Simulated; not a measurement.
# Pb in [Hg] 6p2: an all-electron calculation

Wanted: eigenvalues, radial structure and energy terms of neutral lead.

Program: a radial shooting solver on a logarithmic mesh, Libxc functionals. Level of theory: Dirac Kohn-Sham, LDA (Slater exchange, Perdew-Wang correlation), spin-unpolarised, spherical densities, point nucleus; open shells fill j = l - 1/2 first. These are calculated values, not measurements, unless marked.

**1. The system**

* element: lead (Z = 82)
* charge: 0
* electrons: 82
* configuration: [Hg] 6p2

**2. Self-consistent calculation**

The run's settings:

```text
Z 82
configuration [Hg] 6p2 7s0 5f0
relativity Dirac
functional lda,pw
spin unpolarised
j_filling energy
nucleus point
c 137.035999084
```

What does the calculation give?

As calculated:

| quantity | value |
| --- | --- |
| total energy | -20917.3542 hartree |
| exchange-correlation share of it | 1.81 % |
| −T/E | 1.1642 |
| highest occupied level | 6p1/2, -4.223 eV |
| most extended occupied level | 6p1/2, <r> = 3.06 bohr |
| radius at density 0.001 e/bohr³ | 4.61 bohr |
| maxima of the radial density | 4 |
| ionisation energy, NIST | 7.417 (exp.) eV |

What this shows: 6 principal shells are occupied and 4 maxima appear in the radial density; where shells overlap, one shows as a shoulder or not at all. −T/E is 1.164: with relativity the kinetic term as defined here no longer equals −E. The top level binds by 4.223 eV, 57 % of the NIST ionisation energy of 7.417 eV; the potential of a semilocal functional falls off too fast, so its top eigenvalue is too shallow. Spin polarisation and multiplet splitting are left out.

**Sources of the measured values.**

From NIST: ionisation energy of Pb 7.41668 eV.

The run behind this took 0.27 s on one thread (processor not recorded).
